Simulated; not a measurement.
# CHGeP (triplet): correlated methods under varied settings at a displaced geometry (v1)

Aim: run CHGeP (triplet) at one geometry under a spread of methods and options, and see what each costs and gives.

Computed with an electronic-structure code, Gaussian basis. Level: the settings change from run to run.

21 further runs of the same task are left out: 9 that didn't finish, 12 set aside as unsound or not needed.

### Step 1. The system

The geometry is a PBE0/def2-TZVP stationary point (not a proven minimum) with its atoms shifted at random (size 0.040 Å). No spin-orbit coupling is included. The filled d shell of Ge may be among the frozen orbitals whatever the setting's name suggests; the logs give the count.

4 atoms, charge 0, spin multiplicity 3.

Atoms are counted from 1 here; the program's logs count them from 0.

Bond lengths: C1–Ge2 1.756 Å, C1–H4 1.051 Å, Ge2–P3 2.121 Å. Angles: Ge2–C1–H4 153.3°, C1–Ge2–P3 164.8°.

Geometry (Å):

```xyz
4
CHGeP
C     0.0023   -0.2141    1.1350
Ge    0.0015    0.1423   -0.5840
P     0.0495    0.0166   -2.7009
H    -0.0533    0.0552    2.1498
```

### Step 2. MRCISD+Q(relaxed)(10,6)/STO-3G

The input, in.yaml:

```yaml
crystal:
  periodic: [false, false, false]
  atoms:
    - {symbol: C, position_ang: [0.002337, -0.214079, 1.135024]}
    - {symbol: Ge, position_ang: [0.001504, 0.142280, -0.583997]}
    - {symbol: P, position_ang: [0.049468, 0.016599, -2.700865]}
    - {symbol: H, position_ang: [-0.053309, 0.055200, 2.149839]}
basis:
  gaussian: {orbitals: STO-3G}
magnetization: {spin_polarized: false, initial_magnetization: 2}
correlation: {method: fic_mrcisd_q_relaxed, electrons: outside_noble_gas, active_space: {window: {electrons: 10, orbitals: 6}}}
```

The run is started by

```console
dft run in.yaml --threads 1 --pin off --events-out ev --progress --plain --max-ram 2393MiB
```

Log (excerpt; [...] marks lines left out):

```text
Functional definition: HF
  name "HF"
  cite "Fock, Z. Phys. 61, 126 (1930) doi:10.1007/BF01340294"
  parent pbe
[...]
351 factors; integrals over basis functions are off by at most 2.4e-5 eV
[...]
mean field -66026.58106612 eV, -2426.4320997558 hartree, gradient 1.9e-6 eV, S^2 2.000000; 4 other end points of the search recorded, 0 dependent functions left out
reference -66026.58106612 eV, -2426.4320997558 hartree; 28, 26 occupied and 5, 7 virtual orbitals, 351 factors
state -66026.60920160 eV, -2426.4331337155 hartree
contracted CI cycle   1: correlation 0.00000000 eV, 0.0000000000 hartree, residual 1.36e1 eV
contracted CI cycle   2: correlation -4.29295103 eV, -0.1577630404 hartree, residual 3.59e0 eV
contracted CI cycle   3: correlation -4.73102118 eV, -0.1738618215 hartree, residual 1.76e0 eV
contracted CI cycle   4: correlation -4.86054073 eV, -0.1786215772 hartree, residual 1.14e0 eV
contracted CI cycle   5: correlation -4.90781108 eV, -0.1803587305 hartree, residual 7.05e-1 eV
contracted CI cycle   6: correlation -4.92262299 eV, -0.1809030581 hartree, residual 3.10e-1 eV
contracted CI cycle   7: correlation -4.92563956 eV, -0.1810139150 hartree, residual 1.22e-1 eV
contracted CI cycle   8: correlation -4.92607730 eV, -0.1810300018 hartree, residual 4.94e-2 eV
contracted CI cycle   9: correlation -4.92614420 eV, -0.1810324603 hartree, residual 2.12e-2 eV
contracted CI cycle  10: correlation -4.92615860 eV, -0.1810329896 hartree, residual 9.54e-3 eV
[...]
contracted CI cycle   3: correlation -4.72601512 eV, -0.1736778522 hartree, residual 2.24e0 eV
contracted CI cycle   4: correlation -4.91945807 eV, -0.1807867497 hartree, residual 1.03e0 eV
contracted CI cycle   5: correlation -4.95548453 eV, -0.1821106976 hartree, residual 5.60e-1 eV
contracted CI cycle   6: correlation -4.96639500 eV, -0.1825116500 hartree, residual 2.56e-1 eV
contracted CI cycle   7: correlation -4.96883885 eV, -0.1826014599 hartree, residual 1.06e-1 eV
contracted CI cycle   8: correlation -4.96926645 eV, -0.1826171737 hartree, residual 5.17e-2 eV
contracted CI cycle   9: correlation -4.96934811 eV, -0.1826201749 hartree, residual 2.54e-2 eV
contracted CI cycle  10: correlation -4.96936799 eV, -0.1826209051 hartree, residual 1.19e-2 eV
contracted CI cycle  11: correlation -4.96937233 eV, -0.1826210646 hartree, residual 5.41e-3 eV
contracted CI cycle  12: correlation -4.96937330 eV, -0.1826211005 hartree, residual 2.18e-3 eV
contracted CI cycle  13: correlation -4.96937347 eV, -0.1826211065 hartree, residual 8.91e-4 eV
contracted CI cycle  14: correlation -4.96937349 eV, -0.1826211074 hartree, residual 4.52e-4 eV
contracted CI cycle  15: correlation -4.96937350 eV, -0.1826211077 hartree, residual 2.22e-4 eV
state -66026.51665128 eV, -2426.4297325543 hartree; corrected -66032.70078072 eV, -2426.6569951195 hartree
state -66026.51665128 eV, -2426.4297325543 hartree; corrected -66032.70078072 eV, -2426.6569951195 hartree
WARN: 2 active orbitals are nearly empty or full. The corrections depend on them more than the energy does, and are more stable in an active space without them
WARN: the results are in doubt because another end's mean lies 0.093 eV lower, and its corrected mean 0.114 eV higher
Total energy: -66032.70078072 eV, -2426.6569951195 hartree
In doubt: another end's mean lies 0.093 eV lower, and its corrected mean 0.114 eV higher
```

Run time: 7 s. Hardware: 1 thread of Arm Neoverse V2, shared host.

From the report: 36 determinants; active occupations 2.00, 2.00, 1.95, 1.95, 1.05, 1.05. Mind the lines of doubt at the end of the log.

### Step 3. CCSD on ROHF/STO-3G

in.yaml: that of step 2 with these lines changed.

```diff
@@ -10,2 +10,3 @@
 magnetization: {spin_polarized: false, initial_magnetization: 2}
-correlation: {method: fic_mrcisd_q_relaxed, electrons: outside_noble_gas, active_space: {window: {electrons: 10, orbitals: 6}}}
+correlation: {method: ccsd, electrons: outside_noble_gas, diis_vectors: 12}
+output: {forces: true}
```

The command is unchanged.

Log (excerpt; [...] marks lines left out):

```text
Functional definition: HF
  name "HF"
  cite "Fock, Z. Phys. 61, 126 (1930) doi:10.1007/BF01340294"
  parent pbe
[...]
351 factors; integrals over basis functions are off by at most 2.4e-5 eV
[...]
mean field -66026.58106612 eV, -2426.4320997558 hartree, gradient 1.9e-6 eV, S^2 2.000000; 7 other end points of the search recorded, 0 dependent functions left out
[...]
determinant -66026.58106612 eV, -2426.4320997558 hartree, with singles and doubles -66032.43525090 eV, -2426.6472370783 hartree
determinant -66026.34212365 eV, -2426.4233187820 hartree, with singles and doubles -66032.48547360 eV, -2426.6490827287 hartree
determinant -66026.15492181 eV, -2426.4164392413 hartree, with singles and doubles -66032.43760158 eV, -2426.6473234644 hartree
determinant -66024.77627379 eV, -2426.3657748612 hartree, with singles and doubles -66028.93956058 eV, -2426.5187728287 hartree
[...]
reference -66026.58106612 eV, -2426.4320997558 hartree; 8, 6 occupied and 5, 7 virtual orbitals, 351 factors
second order -5.13788773 eV of doubles, -0.09249993 eV of singles
cycle   1  -5.89362622 eV  change    4.5e-6 eV  update   2.6e-6
[...]
cycle   4  -5.89361389 eV  change    6.9e-7 eV  update   5.8e-7
WARN: the results are in doubt because among natural orbitals full CI differs from the method by -0.146 eV
[...]
Total energy: -66032.47468001 eV, -2426.6486860715 hartree
Atom 0 at     0.002337    -0.214079     1.135024 Å, force     0.115997     0.447001    -7.403480 eV/Å
Atom 1 at     0.001504     0.142280    -0.583997 Å, force    -0.006848    -0.916763     4.469943 eV/Å
Atom 2 at     0.049468     0.016599    -2.700865 Å, force    -0.000981    -0.062435     0.707587 eV/Å
Atom 3 at    -0.053309     0.055200     2.149839 Å, force    -0.108169     0.532198     2.225949 eV/Å
Dipole moment:     0.001636     0.020980    -0.171514 e Å
In doubt: among natural orbitals full CI differs from the method by -0.146 eV
```

It took 4.5 s on 1 thread of Arm Neoverse V2, shared host.

From the report: correlation -5.8936 eV; T1 0.083; largest double amplitude 0.20. Mind the lines of doubt at the end of the log.

### Step 4. HF/cc-pVDZ

in.yaml: that of step 3 with these lines changed.

```diff
@@ -8,5 +8,6 @@
 basis:
-  gaussian: {orbitals: STO-3G}
+  gaussian: {orbitals: cc-pVDZ}
 magnetization: {spin_polarized: false, initial_magnetization: 2}
-correlation: {method: ccsd, electrons: outside_noble_gas, diis_vectors: 12}
-output: {forces: true}
+hamiltonian: {xc: hf, pseudopotentials: {relativity: none}}
+scf: {lower_state_search: off}
+output: {orbitals: {seedname: orbitals}}
```

Same command.

Log:

```text
Functional definition: HF
  name "HF"
  cite "Fock, Z. Phys. 61, 126 (1930) doi:10.1007/BF01340294"
  parent pbe
  exchange = exact_x
  correlation = 0
these checks for a lower state are left out or cut short: stability, starts, cluster_reference, orbital_swaps, neighbouring_geometries, increment
698 factors; integrals over basis functions are off by at most 6.2e-4 eV
mean field evaluation 1: about -66783.5608 eV, gradient 2.2e1 eV
mean field evaluation 2: about -66783.5685 eV, gradient 2.2e1 eV
mean field evaluation 4: about -66785.2539 eV, gradient 8.4e0 eV
mean field evaluation 8: about -66785.6474 eV, gradient 7.2e-1 eV
mean field evaluation 16: about -66786.3871 eV, gradient 2.7e-4 eV
mean field -66786.38707575 eV, -2454.3544555946 hartree, gradient 1.7e-6 eV, S^2 2.000000; 0 other end points of the search recorded, 0 dependent functions left out
reference -66786.38707575 eV, -2454.3544555946 hartree; 28, 26 occupied and 36, 38 virtual orbitals, 698 factors
Total energy: -66786.38707575 eV, -2454.3544555946 hartree
Checks for a lower state left out: stability, starts, cluster_reference, orbital_swaps, neighbouring_geometries, increment
```

Wall time 1.1 s (1 thread of Arm Neoverse V2, shared host).

### Step 5. CASSCF(2,5)/STO-3G

in.yaml: that of step 4 with these lines changed.

```diff
@@ -8,6 +8,6 @@
 basis:
-  gaussian: {orbitals: cc-pVDZ}
+  gaussian: {orbitals: STO-3G}
 magnetization: {spin_polarized: false, initial_magnetization: 2}
-hamiltonian: {xc: hf, pseudopotentials: {relativity: none}}
-scf: {lower_state_search: off}
-output: {orbitals: {seedname: orbitals}}
+hamiltonian: {pseudopotentials: {relativity: none}}
+correlation: {active_space: {window: {electrons: 2, orbitals: 5}, states: [{multiplicity: 3, weights: [1, 1]}], root: 0}}
+accuracy: high
```

The command is unchanged.

Log:

```text
Functional definition: HF
  name "HF"
  cite "Fock, Z. Phys. 61, 126 (1930) doi:10.1007/BF01340294"
  parent pbe
  exchange = exact_x
  correlation = 0
509 factors; integrals over basis functions are off by at most 4.5e-9 eV
mean field evaluation 1: about -66025.1030 eV, gradient 1.2e1 eV
mean field evaluation 2: about -66025.1376 eV, gradient 1.2e1 eV
mean field evaluation 4: about -66025.7363 eV, gradient 7.9e0 eV
mean field evaluation 8: about -66026.5682 eV, gradient 6.7e-1 eV
mean field evaluation 16: about -66026.5811 eV, gradient 2.3e-8 eV
mean field evaluation 32: about -66026.3421 eV, gradient 2.7e-2 eV
mean field evaluation 64: about -66026.3032 eV, gradient 1.2e-1 eV
mean field -66026.58111544 eV, -2426.4321015684 hartree, gradient 8.1e-8 eV, S^2 2.000000; 4 other end points of the search recorded, 0 dependent functions left out
reference -66026.58111544 eV, -2426.4321015684 hartree; 28, 26 occupied and 5, 7 virtual orbitals, 509 factors
state -66026.25111162 eV, -2426.4199741514 hartree
state -66022.81963145 eV, -2426.2938695814 hartree
Total energy: -66026.25111162 eV, -2426.4199741514 hartree
```

It took 3 s on 1 thread of Arm Neoverse V2, shared host.

From the report: 25 determinants; active occupations (of the averaged states) 0.99, 0.51, 0.49, 0.01, 0.00.

(Part 1 of 2 ends here.)
